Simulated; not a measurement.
# Nudged elastic band run: Zr8PH3N8

input.yaml

```yaml
crystal:
  lattice:
    - [6.418043, 0.0, 0.0]
    - [0.0, 5.516919, 0.0]
    - [0.0, 0.0, 16.631824]
  atoms:
    - { symbol: Zr, position: [-0.00021313, 0.74344772, 0.14614204] }
    - { symbol: Zr, position: [0.25115388, 0.25899096, 0.07610718] }
    - { symbol: "N", position: [0.0, 0.0, 0.0601257] }
    - { symbol: "N", position: [0.0, 0.5, 0.0601257] }
    - { symbol: Zr, position: [0.2423369, 0.69164898, 0.31577147] }
    - { symbol: Zr, position: [0.50088606, 0.22006565, 0.25296731] }
    - { symbol: "N", position: [0.25310514, -0.04746528, 0.22428869] }
    - { symbol: "N", position: [0.25012403, 0.45220406, 0.20796871] }
    - { symbol: Zr, position: [0.50041439, 0.7448889, 0.1471043] }
    - { symbol: Zr, position: [0.74904997, 0.25919983, 0.07571011] }
    - { symbol: "N", position: [0.5, 0.0, 0.0601257] }
    - { symbol: "N", position: [0.5, 0.5, 0.0601257] }
    - { symbol: Zr, position: [0.75798859, 0.69143333, 0.31782794] }
    - { symbol: Zr, position: [0.99984866, 0.21098344, 0.25316721] }
    - { symbol: "N", position: [0.74743941, -0.04718578, 0.22509611] }
    - { symbol: "N", position: [0.7502308, 0.45185337, 0.20835737] }
    - { symbol: P, position: [0.97927058, 0.67942239, 0.45170555] }
    - { symbol: H, position: [0.98642701, 0.48657012, 0.50920153] }
    - { symbol: H, position: [1.21433992, 0.67538883, 0.44514636] }
    - { symbol: H, position: [0.98747565, 0.87266587, 0.50910087] }
basis:
  ecutwfc: 420.0
kpoints:
  mp_grid: { grid: [2, 3, 1] }
hamiltonian:
  xc: pbe
  pseudopotentials: { kind: paw, paw: { folder: soft_1 } }
scf:
  occupations: { method: gaussian, width: 0.05 }
  lower_state_search: "off"
neb:
  images: 5
  f_tol: 0.05
  initial_path: idpp
  max_iterations: 35
  optimiser: lbfgs
  constraints: [{ sites: [2, 3, 10, 11] }]
  final_atoms:
    - { symbol: Zr, position: [0.00070199, 0.75372335, 0.14600478] }
    - { symbol: Zr, position: [0.24976625, 0.2469671, 0.08030139] }
    - { symbol: "N", position: [0.0, 0.0, 0.0601257] }
    - { symbol: "N", position: [0.0, 0.5, 0.0601257] }
    - { symbol: Zr, position: [0.25078625, 0.76350827, 0.31601248] }
    - { symbol: Zr, position: [0.50037024, 0.25751415, 0.25845509] }
    - { symbol: "N", position: [0.25265105, 0.03044979, 0.21015064] }
    - { symbol: "N", position: [0.25171659, 0.52600352, 0.21823285] }
    - { symbol: Zr, position: [0.50029787, 0.75221258, 0.14659203] }
    - { symbol: Zr, position: [0.75036692, 0.24360318, 0.07885963] }
    - { symbol: "N", position: [0.5, 0.0, 0.0601257] }
    - { symbol: "N", position: [0.5, 0.5, 0.0601257] }
    - { symbol: Zr, position: [0.74971695, 0.77720297, 0.3137795] }
    - { symbol: Zr, position: [1.00065098, 0.26574074, 0.25812387] }
    - { symbol: "N", position: [0.74986452, 0.03492352, 0.20828069] }
    - { symbol: "N", position: [0.74809525, 0.53049157, 0.22035462] }
    - { symbol: P, position: [0.98697961, 0.48452294, 0.39963098] }
    - { symbol: H, position: [1.004795, 0.9988888, 0.34416006] }
    - { symbol: H, position: [0.97680272, 0.3432183, 0.47107057] }
    - { symbol: H, position: [0.74517105, 0.55179272, 0.41463618] }
  order_check: true
```

Launched with:

```bash
$ dft run input.yaml --threads 2 --pin off --max-ram 5120MiB --backend cpu --events-out ev --progress --plain --runs-dir out
```

Output, in part (warnings, iteration lines):

```
NEB end point (image 0): max|allowed force component| = 2.356e-2 eV/Å (the criterion of neb.relax_end_points is 1.000e-2)
NEB end point (image 6): max|allowed force component| = 2.515e-2 eV/Å (the criterion of neb.relax_end_points is 1.000e-2)
NEB iter   1: max|band force component| = 3.478e0 eV/Å  barrier→ = 1.8192 eV  barrier← = 3.6513 eV  Δτ_max = 0.0529 Å  (118 SCF iters)
NEB iter   2: max|band force component| = 2.200e0 eV/Å  barrier→ = 1.5075 eV  barrier← = 3.3396 eV  Δτ_max = 0.1984 Å  (53 SCF iters)
NEB iter   3: max|band force component| = 3.635e0 eV/Å  barrier→ = 0.9309 eV  barrier← = 2.7630 eV  Δτ_max = 0.0831 Å  (59 SCF iters)
NEB iter   4: max|band force component| = 1.152e0 eV/Å  barrier→ = 0.7727 eV  barrier← = 2.6048 eV  Δτ_max = 0.0261 Å  (46 SCF iters)
NEB iter   5: max|band force component| = 1.113e0 eV/Å  barrier→ = 0.7114 eV  barrier← = 2.5435 eV  Δτ_max = 0.1245 Å  (41 SCF iters)
NEB iter   6: max|band force component| = 9.988e-1 eV/Å  barrier→ = 0.5996 eV  barrier← = 2.4316 eV  Δτ_max = 0.1480 Å  (52 SCF iters)
NEB iter   7: max|band force component| = 1.244e0 eV/Å  barrier→ = 0.5949 eV  barrier← = 2.4270 eV  Δτ_max = 0.0284 Å  (51 SCF iters)
NEB iter   8: max|band force component| = 8.419e-1 eV/Å  barrier→ = 0.5429 eV  barrier← = 2.3750 eV  Δτ_max = 0.0812 Å  (40 SCF iters)
NEB iter   9: max|band force component| = 1.320e0 eV/Å  barrier→ = 0.4897 eV  barrier← = 2.3218 eV  Δτ_max = 0.0304 Å  (49 SCF iters)
NEB iter  10: max|band force component| = 4.638e-1 eV/Å  barrier→ = 0.4812 eV  barrier← = 2.3133 eV  CI = image 3  Δτ_max = 0.0079 Å  (36 SCF iters)
NEB iter  11: max|band force component| = 4.263e-1 eV/Å  barrier→ = 0.4765 eV  barrier← = 2.3086 eV  CI = image 3  Δτ_max = 0.1022 Å  (35 SCF iters)
NEB iter  12: max|band force component| = 8.019e-1 eV/Å  barrier→ = 0.4441 eV  barrier← = 2.2762 eV  CI = image 1  Δτ_max = 0.0169 Å  (49 SCF iters)
NEB iter  13: max|band force component| = 4.847e-1 eV/Å  barrier→ = 0.4215 eV  barrier← = 2.2536 eV  CI = image 1  Δτ_max = 0.0472 Å  (36 SCF iters)
NEB iter  14: max|band force component| = 8.399e-1 eV/Å  barrier→ = 0.4420 eV  barrier← = 2.2741 eV  CI = image 1  Δτ_max = 0.0139 Å  (46 SCF iters)
NEB iter  15: max|band force component| = 4.307e-1 eV/Å  barrier→ = 0.4261 eV  barrier← = 2.2582 eV  CI = image 1  Δτ_max = 0.0301 Å  (34 SCF iters)
NEB iter  16: max|band force component| = 3.725e-1 eV/Å  barrier→ = 0.4368 eV  barrier← = 2.2689 eV  CI = image 1  Δτ_max = 0.0738 Å  (43 SCF iters)
NEB iter  17: max|band force component| = 9.181e-1 eV/Å  barrier→ = 0.5014 eV  barrier← = 2.3335 eV  CI = image 1  Δτ_max = 0.0198 Å  (47 SCF iters)
NEB iter  18: max|band force component| = 5.729e-1 eV/Å  barrier→ = 0.4668 eV  barrier← = 2.2989 eV  CI = image 1  Δτ_max = 0.0511 Å  (35 SCF iters)
NEB iter  19: max|band force component| = 7.834e-1 eV/Å  barrier→ = 0.4746 eV  barrier← = 2.3067 eV  CI = image 1  Δτ_max = 0.0133 Å  (44 SCF iters)
NEB iter  20: max|band force component| = 3.795e-1 eV/Å  barrier→ = 0.4590 eV  barrier← = 2.2910 eV  CI = image 1  Δτ_max = 0.0260 Å  (35 SCF iters)
NEB iter  21: max|band force component| = 3.821e-1 eV/Å  barrier→ = 0.4667 eV  barrier← = 2.2988 eV  CI = image 1  Δτ_max = 0.0080 Å  (41 SCF iters)
NEB iter  22: max|band force component| = 3.167e-1 eV/Å  barrier→ = 0.4623 eV  barrier← = 2.2944 eV  CI = image 1  Δτ_max = 0.0644 Å  (34 SCF iters)
NEB iter  23: max|band force component| = 1.276e0 eV/Å  barrier→ = 0.5270 eV  barrier← = 2.3591 eV  CI = image 1  Δτ_max = 0.0246 Å  (46 SCF iters)
NEB iter  24: max|band force component| = 4.515e-1 eV/Å  barrier→ = 0.4760 eV  barrier← = 2.3081 eV  CI = image 1  Δτ_max = 0.0175 Å  (34 SCF iters)
NEB iter  25: max|band force component| = 3.391e-1 eV/Å  barrier→ = 0.4711 eV  barrier← = 2.3032 eV  CI = image 1  Δτ_max = 0.0341 Å  (37 SCF iters)
NEB iter  26: max|band force component| = 6.029e-1 eV/Å  barrier→ = 0.4945 eV  barrier← = 2.3266 eV  CI = image 1  Δτ_max = 0.0131 Å  (43 SCF iters)
NEB iter  27: max|band force component| = 3.555e-1 eV/Å  barrier→ = 0.4788 eV  barrier← = 2.3109 eV  CI = image 1  Δτ_max = 0.0384 Å  (32 SCF iters)
NEB iter  28: max|band force component| = 6.609e-1 eV/Å  barrier→ = 0.4893 eV  barrier← = 2.3214 eV  CI = image 1  Δτ_max = 0.0121 Å  (43 SCF iters)
NEB iter  29: max|band force component| = 3.410e-1 eV/Å  barrier→ = 0.4760 eV  barrier← = 2.3081 eV  CI = image 1  Δτ_max = 0.0218 Å  (32 SCF iters)
NEB iter  30: max|band force component| = 3.192e-1 eV/Å  barrier→ = 0.4782 eV  barrier← = 2.3103 eV  CI = image 1  Δτ_max = 0.0525 Å  (38 SCF iters)
NEB iter  31: max|band force component| = 7.105e-1 eV/Å  barrier→ = 0.5098 eV  barrier← = 2.3419 eV  CI = image 1  Δτ_max = 0.0159 Å  (44 SCF iters)
NEB iter  32: max|band force component| = 4.262e-1 eV/Å  barrier→ = 0.4844 eV  barrier← = 2.3165 eV  CI = image 1  Δτ_max = 0.0361 Å  (32 SCF iters)
NEB iter  33: max|band force component| = 5.064e-1 eV/Å  barrier→ = 0.4811 eV  barrier← = 2.3132 eV  CI = image 1  Δτ_max = 0.0093 Å  (40 SCF iters)
NEB iter  34: max|band force component| = 2.493e-1 eV/Å  barrier→ = 0.4733 eV  barrier← = 2.3054 eV  CI = image 1  Δτ_max = 0.0252 Å  (31 SCF iters)
NEB iter  35: max|band force component| = 3.089e-1 eV/Å  barrier→ = 0.4761 eV  barrier← = 2.3082 eV  CI = image 1  Δτ_max = 0.0066 Å  (39 SCF iters)
Error: NEB band did not converge after 35 iterations: max|band force component| = 3.09e-1 eV/Å (threshold 5.0e-2); raise `neb.max_iterations` in a new run, which can start from the last band evaluated (`neb.initial_path`, with `crystal.atoms` and `neb.final_atoms` set to its first and last images), …
```

It did not converge within its limit. The band didn't meet its force threshold, so its energies are provisional: the largest band force was still 0.31 eV/Å, and over the last iterations the top stayed at 0.48 eV. Neighbouring images lie up to 1.9 Å apart, so the band is torn or far too coarse. Limits of this set-up: coarse k mesh, thin slab, slab without dipole correction, no dispersion correction for a molecule that may bind weakly, a typed lattice constant that wasn't relaxed here.

Final band (atoms are numbered from 1 in the order of the input):

```
image  path coordinate (Å)  energy (eV)  Zr5–H19 (Å)  P17–H18 (Å)  Zr2–N7 (Å)
    0                 0.00         0.00         2.16         1.43        2.99
    1                 1.87         0.48         2.98         1.46        2.95
    2                 3.54         0.09         3.69         1.51        2.83
    3                 5.23         0.03         2.69         2.24        3.15
    4                 6.92        -0.25         3.29         2.66        2.83
    5                 8.60        -1.40         3.72         2.85        2.59
    6                10.25        -1.83         3.89         2.84        2.47
```

Run time: 30 min on 2 threads of Arm Neoverse V2, with other jobs on the host, peak memory 1.8 GiB.
